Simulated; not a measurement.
# C: a response run at many settings, part 2 of 2

Aim: for C, test how the response depends on the settings, sound and unsound.

DFT PBE+D3(BJ), scalar-relativistic, plane waves, PAW. The steps go on from the part before.

## Step 8: The same with k mesh shifted by half a step

Input file input.yaml:

```yaml
crystal:
  lattice:
    - [0.0, 2.1341341543, 3.3964014555]
    - [1.232770836, 0.0, 3.3964014555]
    - [1.232770836, 2.1341341543, 0.0]
  atoms:
    - { symbol: C, position: [0.1666910991, 0.8333089009, 0.1666910991] }
    - { symbol: C, position: [0.8333089009, 0.1666910991, 0.8333089009] }
basis:
  ecutwfc: 420
kpoints:
  mp_grid: { grid: [18, 18, 18], shift: [0.5, 0.5, 0.5] }
hamiltonian:
  xc: pbe
  dispersion: d3bj
scf:
  occupations: { method: gaussian, width: 0.02 }
output:
  forces: true
  stress: true
  eigenvalues: true
elastic:
  mode: relaxed_ion
  stencil: two_point
```

Launch:

```
dft run input.yaml --threads 1 --pin off --max-ram 3072MiB --backend cpu --events-out ev --progress --plain --runs-dir out
```

The program printed:

```text
Warning: crystal.symmetry: narrowed to the stabiliser of the k-point mesh — unitary ops 8 → 2; excluded 6 operations that carry a point of the 18×18×18 mesh (shift [0.5, 0.5, 0.5]) off the mesh (the run samples exactly the mesh kpoints.mp_grid names, as under crystal.symmetry.detect: false, and its converged state has the mesh's symmetry, not the crystal's; ε∞, the Born charges and the force constants of a linear response (`dielectric:` by the response, `phonons.method: dfpt`) are averaged over those of the crystal's operations that the state keeps within a tolerance, where `mesh_tensors`, `unaveraged_element` or `gamma_mean_max_change_ev_ang2` stands beside them; a row that `dielectric.field_direction` solves alone is averaged likewise, with nothing beside; a Γ-centred mesh of equal divisions is mapped onto itself by every operation and keeps the whole group, as does a half-shifted one under kpoints.further_shifts: images)
Warning: RAYON_NUM_THREADS=1 ignored (pool sized by the plan → 1); use --threads N
Engine: dft, x86_64-unknown-linux-gnu
Pseudopotentials: kind: paw
Pseudopotential: C, paw, valence charge 4, recommended cutoff 420 eV (normal), C.paw
Functional definition: PBE
  parameter kappa = 0.804
  parameter beta = 0.06672455060314922
  exchange = pbe_x(kappa = kappa, mu = beta*pi^2/3)
  correlation = pbe_c(beta = beta)
Crystal: 2 atoms, lattice volume = 17.871 Å³
Basis set: ecut = 420 eV, 333 PW (Γ), exchange–correlation on 54×50×36 points (8 copies of the dense FFT grid, shifted against one another)
Bands: 8, of which v1, the nominal top of the filled ones, is band 4 counted from 1 (3 counted from 0)
Symmetry: 2 space group operations
k-points: 2916 of 5832
Non-local potential: C, projectors of the file, l = 0: 2, l = 1: 2, l = 2: 1
PAW form: soft (Blöchl's): semilocal exchange-correlation on the pseudo side does not see the compensation charge
PAW one-centre angular grid: C, 110 points (default); XC on 64 Gauss nodes
Initial density: superposition of atomic densities (neutral atoms: chi_scale 0, normalization atom), corrected by the library's trained network
Initial wavefunctions: pseudopotential atomic-orbital guess
Functional: x = pbe(κ = 0.804, μ = 0.2195149727645171), c = pbe(β = 0.06672455060314922)
SCF iter   1: F=—  HF=-502.167003 eV  |F-HF|=—  |Δ(HF+E_count)|=         —  Δρ=2.42e-3  dr2=9.13e-4  ethr=1.77e-3  ⟨swp⟩=4.9  Hψ=157415  notcnv=0
preconditioner: auto → none  [insulator: Δε(μ)=0.039 eV  Ē_g=18.394 eV  σ=0.020 eV  W_gap=0.82  n_scr=2 (ndim 8)  ℏωp=24.8 eV  f_vac=0.010  D(μ)=0.03/eV (n_scr^D=0)  ε∞_Penn≈2.8]
SCF iter   2: F=—  HF=-502.167405 eV  |F-HF|=—  |Δ(HF+E_count)|=   4.02e-4  Δρ=1.27e-3  dr2=2.33e-4  ethr=1.14e-5  ⟨swp⟩=2.9  Hψ=68827  notcnv=0
SCF iter   3: F=—  HF=-502.167470 eV  |F-HF|=—  |Δ(HF+E_count)|=   6.43e-5  Δρ=2.55e-4  dr2=8.37e-6  ethr=2.92e-6  ⟨swp⟩=2.0  Hψ=44219  notcnv=0
SCF iter   4: F=—  HF=-502.167469 eV  |F-HF|=—  |Δ(HF+E_count)|=   6.59e-7  Δρ=6.98e-5  dr2=3.21e-7  ethr=1.05e-7  ⟨swp⟩=2.3  Hψ=34816  notcnv=0
SCF iter   5: F=—  HF=-502.167471 eV  |F-HF|=—  |Δ(HF+E_count)|=   1.57e-6  Δρ=6.26e-6  dr2=4.08e-9  ethr=4.02e-9  ⟨swp⟩=2.3  Hψ=33372  notcnv=0
SCF iter   6: F=—  HF=-502.167471 eV  |F-HF|=—  |Δ(HF+E_count)|=  2.50e-10  Δρ=6.12e-7  dr2=4.28e-11  ethr=5.09e-11  ⟨swp⟩=2.6  Hψ=35349  notcnv=0
SCF iter   7: F=—  HF=-502.167471 eV  |F-HF|=—  |Δ(HF+E_count)|=  1.21e-11  Δρ=9.67e-8  dr2=9.48e-13  ethr=5.34e-13 (applied; sched 1.00e-12)  ⟨swp⟩=2.1  Hψ=34226  notcnv=0
SCF iter   8: F=-502.167471 eV  HF=-502.167471 eV  |F-HF|=2.27e-13  |Δ(HF+E_count)|=  1.14e-13  Δρ=1.28e-8  dr2=1.59e-14  ethr=1.00e-12  ⟨swp⟩=5.0  Hψ=76130  notcnv=0
SCF 1 converged in 8 iterations: F = -502.167471 eV  dr2 = 1.59e-14
relax step   1: F+E_penalty+E_count = -502.16747061 eV  Δ(F+E_penalty+E_count) = +0.000e0 eV  max|allowed force component| = 8.817e-4 eV/Å  Δτ_max = 0.0000 Å  (8 SCF iters, accepted)
Initial density: handed on by an earlier stage of this run
Initial wavefunctions: pseudopotential atomic-orbital guess (no wavefunctions were taken with the density)
iter 1 solved again at ethr=1.61e-7 eV; its pass at ethr=3.10e-3 eV (dr2=1.29e-5 eV) is discarded
SCF iter   1: F=—  HF=-502.167467 eV  |F-HF|=—  |Δ(HF+E_count)|=         —  Δρ=6.50e-6  dr2=6.28e-9  ethr=1.61e-7  ⟨swp⟩=2.6  Hψ=220281  notcnv=0
eigensolver tolerance schedule: the retry pair's looser diagonalisation over-reported the residual by 2052.77 of it (diagonalisation noise at 0.12 of the residual, at the tolerance the schedule requests for it); recorded, not acted on — ethr = c·dr2/N_el stays at c = 1.0e-1
preconditioner: auto → none  [insulator: Δε(μ)=0.037 eV  Ē_g=18.373 eV  σ=0.020 eV  W_gap=0.81  n_scr=2 (ndim 8)  ℏωp=24.8 eV  f_vac=0.007  D(μ)=0.03/eV (n_scr^D=0)  ε∞_Penn≈2.8]
SCF iter   2: F=—  HF=-502.167471 eV  |F-HF|=—  |Δ(HF+E_count)|=   3.59e-6  Δρ=2.10e-6  dr2=6.86e-10  ethr=7.85e-11  ⟨swp⟩=2.9  Hψ=39218  notcnv=0
SCF iter   3: F=—  HF=-502.167471 eV  |F-HF|=—  |Δ(HF+E_count)|=  3.21e-10  Δρ=1.55e-7  dr2=1.96e-12  ethr=8.58e-12  ⟨swp⟩=2.6  Hψ=35174  notcnv=0
SCF iter   4: F=—  HF=-502.167471 eV  |F-HF|=—  |Δ(HF+E_count)|=  8.53e-13  Δρ=5.63e-8  dr2=1.45e-13  ethr=2.45e-14 (applied; sched 1.00e-12)  ⟨swp⟩=2.4  Hψ=34549  notcnv=0
iter 5 did not close the SCF: its close was put off for the readings that it lacked (scf_convergence_deferred on its scf_iter line)
SCF iter   5: F=-502.167471 eV  HF=-502.167471 eV  |F-HF|=5.68e-14  |Δ(HF+E_count)|=  2.27e-13  Δρ=2.89e-9  dr2=1.46e-15  ethr=1.81e-15 (applied; sched 1.00e-12)  ⟨swp⟩=2.8  Hψ=35052  notcnv=0
iter 6 did not close the SCF: its close was put off for the readings that it lacked (scf_convergence_deferred on its scf_iter line)
SCF iter   6: F=-502.167471 eV  HF=-502.167471 eV  |F-HF|=2.27e-13  |Δ(HF+E_count)|=  1.14e-13  Δρ=8.61e-10  dr2=1.89e-16  ethr=1.25e-15 (applied; sched 1.00e-12)  ⟨swp⟩=1.0  Hψ=23328  notcnv=0
iter 7 did not close the SCF: its close was put off for the readings that it lacked (scf_convergence_deferred on its scf_iter line)
SCF iter   7: F=-502.167471 eV  HF=-502.167471 eV  |F-HF|=0.00e0  |Δ(HF+E_count)|=  1.71e-13  Δρ=1.99e-10  dr2=1.01e-17  ethr=1.25e-15 (applied; sched 1.00e-12)  ⟨swp⟩=1.0  Hψ=23328  notcnv=0
iter 8 did not close the SCF: its close was put off for the readings that it lacked (scf_convergence_deferred on its scf_iter line)
SCF iter   8: F=-502.167471 eV  HF=-502.167471 eV  |F-HF|=0.00e0  |Δ(HF+E_count)|=  1.14e-13  Δρ=3.81e-11  dr2=2.83e-19  ethr=1.25e-15 (applied; sched 1.00e-12)  ⟨swp⟩=1.0  Hψ=23328  notcnv=0
SCF iter   9: F=-502.167471 eV  HF=-502.167471 eV  |F-HF|=1.14e-13  |Δ(HF+E_count)|=  2.27e-13  Δρ=7.99e-12  dr2=5.61e-21  ethr=1.00e-12  ⟨swp⟩=1.6  Hψ=60250  notcnv=0
SCF 2 converged in 9 iterations: F = -502.167471 eV  dr2 = 5.61e-21
relax step   2: F+E_penalty+E_count = -502.16747062 eV  Δ(F+E_penalty+E_count) = -6.103e-9 eV  max|allowed force component| = 4.804e-4 eV/Å  Δτ_max = 0.0000 Å  (9 SCF iters, accepted)
Initial wavefunctions: those handed on with the density
iter 1 solved again at ethr=6.09e-12 eV; its pass at ethr=3.10e-3 eV (dr2=4.87e-10 eV) is discarded
SCF iter   1: F=—  HF=-502.167467 eV  |F-HF|=—  |Δ(HF+E_count)|=         —  Δρ=2.18e-6  dr2=5.18e-10  ethr=6.09e-12  ⟨swp⟩=2.6  Hψ=212781  notcnv=0
SCF iter   2: F=—  HF=-502.167471 eV  |F-HF|=—  |Δ(HF+E_count)|=   3.72e-6  Δρ=7.87e-7  dr2=5.67e-11  ethr=6.09e-12  ⟨swp⟩=2.0  Hψ=34996  notcnv=0
SCF iter   3: F=—  HF=-502.167471 eV  |F-HF|=—  |Δ(HF+E_count)|=  2.61e-12  Δρ=9.08e-8  dr2=4.45e-13  ethr=7.09e-13 (applied; sched 1.00e-12)  ⟨swp⟩=2.3  Hψ=33568  notcnv=0
iter 4 did not close the SCF: its close was put off for the readings that it lacked (scf_convergence_deferred on its scf_iter line)
SCF iter   4: F=-502.167471 eV  HF=-502.167471 eV  |F-HF|=0.00e0  |Δ(HF+E_count)|=  1.14e-13  Δρ=1.92e-8  dr2=1.81e-14  ethr=5.56e-15 (applied; sched 1.00e-12)  ⟨swp⟩=2.2  Hψ=30818  notcnv=0
iter 5 did not close the SCF: its close was put off for the readings that it lacked (scf_convergence_deferred on its scf_iter line)
SCF iter   5: F=-502.167471 eV  HF=-502.167471 eV  |F-HF|=5.68e-14  |Δ(HF+E_count)|=  5.68e-14  Δρ=2.20e-9  dr2=2.47e-16  ethr=1.25e-15 (applied; sched 1.00e-12)  ⟨swp⟩=1.0  Hψ=23360  notcnv=0
iter 6 did not close the SCF: its close was put off for the readings that it lacked (scf_convergence_deferred on its scf_iter line)
SCF iter   6: F=-502.167471 eV  HF=-502.167471 eV  |F-HF|=5.68e-14  |Δ(HF+E_count)|=  5.68e-14  Δρ=7.45e-10  dr2=2.62e-17  ethr=1.25e-15 (applied; sched 1.00e-12)  ⟨swp⟩=1.0  Hψ=23328  notcnv=0
iter 7 did not close the SCF: its close was put off for the readings that it lacked (scf_convergence_deferred on its scf_iter line)
SCF iter   7: F=-502.167471 eV  HF=-502.167471 eV  |F-HF|=1.14e-13  |Δ(HF+E_count)|=  1.14e-13  Δρ=9.62e-11  dr2=4.38e-19  ethr=1.25e-15 (applied; sched 1.00e-12)  ⟨swp⟩=1.0  Hψ=23328  notcnv=0
SCF iter   8: F=-502.167471 eV  HF=-502.167471 eV  |F-HF|=0.00e0  |Δ(HF+E_count)|=  1.14e-13  Δρ=2.26e-11  dr2=2.67e-20  ethr=1.00e-12  ⟨swp⟩=1.5  Hψ=60681  notcnv=0
SCF 3 converged in 8 iterations: F = -502.167471 eV  dr2 = 2.67e-20
relax step   3: F+E_penalty+E_count = -502.16747062 eV  Δ(F+E_penalty+E_count) = -2.584e-9 eV  max|allowed force component| = 3.027e-6 eV/Å  Δτ_max = 0.0000 Å  (8 SCF iters, accepted)
[... from here on, the SCF cycles and remarks between the steps are left out ...]
relax step   1: F+E_penalty+E_count = -502.16724834 eV  Δ(F+E_penalty+E_count) = +0.000e0 eV  max|allowed force component| = 2.224e-2 eV/Å  Δτ_max = 0.0000 Å  (6 SCF iters, accepted)
relax step   2: F+E_penalty+E_count = -502.16725295 eV  Δ(F+E_penalty+E_count) = -4.614e-6 eV  max|allowed force component| = 3.403e-4 eV/Å  Δτ_max = 0.0002 Å  (9 SCF iters, accepted)
relax step   3: F+E_penalty+E_count = -502.16725295 eV  Δ(F+E_penalty+E_count) = -1.601e-9 eV  max|allowed force component| = 5.808e-5 eV/Å  Δτ_max = 0.0000 Å  (8 SCF iters, accepted)
relax step   4: F+E_penalty+E_count = -502.16725295 eV  Δ(F+E_penalty+E_count) = -4.877e-11 eV  max|allowed force component| = 2.053e-6 eV/Å  Δτ_max = 0.0000 Å  (8 SCF iters, accepted)
relax step   1: F+E_penalty+E_count = -502.16722462 eV  Δ(F+E_penalty+E_count) = +0.000e0 eV  max|allowed force component| = 2.138e-2 eV/Å  Δτ_max = 0.0000 Å  (6 SCF iters, accepted)
relax step   2: F+E_penalty+E_count = -502.16722892 eV  Δ(F+E_penalty+E_count) = -4.303e-6 eV  max|allowed force component| = 3.732e-4 eV/Å  Δτ_max = 0.0002 Å  (9 SCF iters, accepted)
relax step   3: F+E_penalty+E_count = -502.16722892 eV  Δ(F+E_penalty+E_count) = -3.976e-9 eV  max|allowed force component| = 1.156e-4 eV/Å  Δτ_max = 0.0000 Å  (8 SCF iters, accepted)
relax step   4: F+E_penalty+E_count = -502.16722891 eV  Δ(F+E_penalty+E_count) = +1.438e-8 eV  max|allowed force component| = 1.264e-3 eV/Å  Δτ_max = 0.0000 Å  (8 SCF iters, rejected (line search))
relax step   5: F+E_penalty+E_count = -502.16722892 eV  Δ(F+E_penalty+E_count) = -4.048e-10 eV  max|allowed force component| = 1.239e-7 eV/Å  Δτ_max = 0.0000 Å  (8 SCF iters, accepted)
relax step   1: F+E_penalty+E_count = -502.16723316 eV  Δ(F+E_penalty+E_count) = +0.000e0 eV  max|allowed force component| = 2.260e-2 eV/Å  Δτ_max = 0.0000 Å  (6 SCF iters, accepted)
relax step   2: F+E_penalty+E_count = -502.16723789 eV  Δ(F+E_penalty+E_count) = -4.739e-6 eV  max|allowed force component| = 2.193e-4 eV/Å  Δτ_max = 0.0002 Å  (9 SCF iters, accepted)
relax step   3: F+E_penalty+E_count = -502.16723789 eV  Δ(F+E_penalty+E_count) = -8.885e-10 eV  max|allowed force component| = 9.853e-6 eV/Å  Δτ_max = 0.0000 Å  (8 SCF iters, accepted)
relax step   1: F+E_penalty+E_count = -502.16723620 eV  Δ(F+E_penalty+E_count) = +0.000e0 eV  max|allowed force component| = 2.130e-2 eV/Å  Δτ_max = 0.0000 Å  (6 SCF iters, accepted)
relax step   2: F+E_penalty+E_count = -502.16724049 eV  Δ(F+E_penalty+E_count) = -4.286e-6 eV  max|allowed force component| = 5.619e-4 eV/Å  Δτ_max = 0.0002 Å  (9 SCF iters, accepted)
relax step   3: F+E_penalty+E_count = -502.16724049 eV  Δ(F+E_penalty+E_count) = -9.407e-9 eV  max|allowed force component| = 1.674e-4 eV/Å  Δτ_max = 0.0000 Å  (8 SCF iters, accepted)
relax step   4: F+E_penalty+E_count = -502.16724050 eV  Δ(F+E_penalty+E_count) = -8.585e-10 eV  max|allowed force component| = 2.629e-5 eV/Å  Δτ_max = 0.0000 Å  (8 SCF iters, accepted)
relax step   1: F+E_penalty+E_count = -502.16745071 eV  Δ(F+E_penalty+E_count) = +0.000e0 eV  max|allowed force component| = 2.790e-5 eV/Å  Δτ_max = 0.0000 Å  (6 SCF iters, accepted)
relax step   1: F+E_penalty+E_count = -502.16748071 eV  Δ(F+E_penalty+E_count) = +0.000e0 eV  max|allowed force component| = 3.854e-5 eV/Å  Δτ_max = 0.0000 Å  (6 SCF iters, accepted)
relax step   1: F+E_penalty+E_count = -502.16747352 eV  Δ(F+E_penalty+E_count) = +0.000e0 eV  max|allowed force component| = 2.084e-4 eV/Å  Δτ_max = 0.0000 Å  (6 SCF iters, accepted)
iter 1 solved again at ethr=2.18e-12 eV; its pass at ethr=3.10e-3 eV (dr2=1.74e-10 eV) is discarded
SCF iter   1: F=—  HF=-502.167470 eV  |F-HF|=—  |Δ(HF+E_count)|=         —  Δρ=2.08e-6  dr2=2.12e-10  ethr=2.18e-12  ⟨swp⟩=2.7  Hψ=214813  notcnv=0
SCF iter   2: F=—  HF=-502.167474 eV  |F-HF|=—  |Δ(HF+E_count)|=   3.72e-6  Δρ=8.92e-7  dr2=3.47e-11  ethr=2.18e-12  ⟨swp⟩=2.0  Hψ=35006  notcnv=0
SCF iter   3: F=—  HF=-502.167474 eV  |F-HF|=—  |Δ(HF+E_count)|=  1.95e-11  Δρ=1.05e-7  dr2=6.03e-13  ethr=4.33e-13 (applied; sched 1.00e-12)  ⟨swp⟩=2.9  Hψ=34262  notcnv=0
iter 4 did not close the SCF: its close was put off for the readings that it lacked (scf_convergence_deferred on its scf_iter line)
SCF iter   4: F=-502.167474 eV  HF=-502.167474 eV  |F-HF|=5.68e-14  |Δ(HF+E_count)|=  9.09e-13  Δρ=3.18e-8  dr2=3.57e-14  ethr=7.54e-15 (applied; sched 1.00e-12)  ⟨swp⟩=2.0  Hψ=26549  notcnv=0
iter 5 did not close the SCF: its close was put off for the readings that it lacked (scf_convergence_deferred on its scf_iter line)
SCF iter   5: F=-502.167474 eV  HF=-502.167474 eV  |F-HF|=0.00e0  |Δ(HF+E_count)|=  5.68e-14  Δρ=3.11e-9  dr2=3.30e-16  ethr=1.25e-15 (applied; sched 1.00e-12)  ⟨swp⟩=1.1  Hψ=23979  notcnv=0
iter 6 did not close the SCF: its close was put off for the readings that it lacked (scf_convergence_deferred on its scf_iter line)
SCF iter   6: F=-502.167474 eV  HF=-502.167474 eV  |F-HF|=5.68e-14  |Δ(HF+E_count)|=  5.68e-14  Δρ=4.06e-10  dr2=6.28e-18  ethr=1.25e-15 (applied; sched 1.00e-12)  ⟨swp⟩=1.0  Hψ=23328  notcnv=0
iter 7 did not close the SCF: its close was put off for the readings that it lacked (scf_convergence_deferred on its scf_iter line)
SCF iter   7: F=-502.167474 eV  HF=-502.167474 eV  |F-HF|=2.27e-13  |Δ(HF+E_count)|=  5.68e-14  Δρ=1.07e-10  dr2=4.37e-19  ethr=1.25e-15 (applied; sched 1.00e-12)  ⟨swp⟩=1.0  Hψ=23328  notcnv=0
SCF iter   8: F=-502.167474 eV  HF=-502.167474 eV  |F-HF|=1.14e-13  |Δ(HF+E_count)|=  2.27e-13  Δρ=4.09e-11  dr2=7.59e-20  ethr=1.00e-12  ⟨swp⟩=1.9  Hψ=62193  notcnv=0
SCF 30 converged in 8 iterations: F = -502.167474 eV  dr2 = 7.59e-20
relax step   2: F+E_penalty+E_count = -502.16747353 eV  Δ(F+E_penalty+E_count) = -1.138e-9 eV  max|allowed force component| = 7.465e-5 eV/Å  Δτ_max = 0.0000 Å  (8 SCF iters, accepted)
```

Run time: 11 min. Hardware: 1 thread of Intel Xeon Platinum 8488C (Sapphire Rapids), shared host.

It was stopped at the time limit.

## Step 9: Cost and shift, setting by setting

The elastic coefficients (GPa), the largest shift from the reference and the CPU time:

| setting | C11 | C12 | C44 | C33 | C13 | C66 | largest shift (GPa) | CPU time |
| --- | --- | --- | --- | --- | --- | --- | --- | --- |
| reference settings | 1038.8 | 177.0 | -3.5 | 32.4 | -5.4 | 416.7 | 0 | 5.2 min |
| SCF threshold 0.01 eV | 1038.8 | 177.0 | -3.5 | 32.4 | -5.4 | 416.7 | 0.0 | 4.4 min |
| strain amplitude 0.05 | 1038.5 | 187.9 | -2.7 | 34.6 | -5.4 | 424.9 | 10.9 | 6.3 min |
| occupations fixed | 1038.8 | 177.0 | -3.5 | 32.4 | -5.4 | 416.7 | 0.0 | 5.5 min |
| cutoff 200 eV | 882.2 | 111.8 | -13.8 | 5.5 | 7.2 | 365.3 | 156.6 | 4.4 min |
| cutoff 600 eV | 1038.9 | 176.9 | -3.4 | 32.9 | -5.4 | 416.8 | 0.5 | 9.5 min |
| k mesh shifted by half a step | out of time | – | – | – | – | – | – | – |

## Step 10: Results

What follows sums up all 2 parts.

| quantity | value |
| --- | --- |
| C11, C12, C44 (relaxed-ion) | 1039, 177, -3 GPa |
| C33, C13, C66 (relaxed-ion) | 32, -5, 417 GPa |
| settings tried | 6 |
| without a result | 1 |
| largest shift | 156.6 GPa (cutoff 200 eV) |

1 run did not end normally (timeout), so the aim is met only in part. The relaxed-ion tensor has an eigenvalue of -3.4 GPa, so some strain lowers the energy: the cell is mechanically unstable. The setting that moves the result most is this one: cutoff 200 eV, by 156.6 GPa. Finer settings test the reference itself: cutoff 600 eV shifts it by 0.5 GPa. No result came from: k mesh shifted by half a step (out of time). The time limit was a few times the reference run's time. 
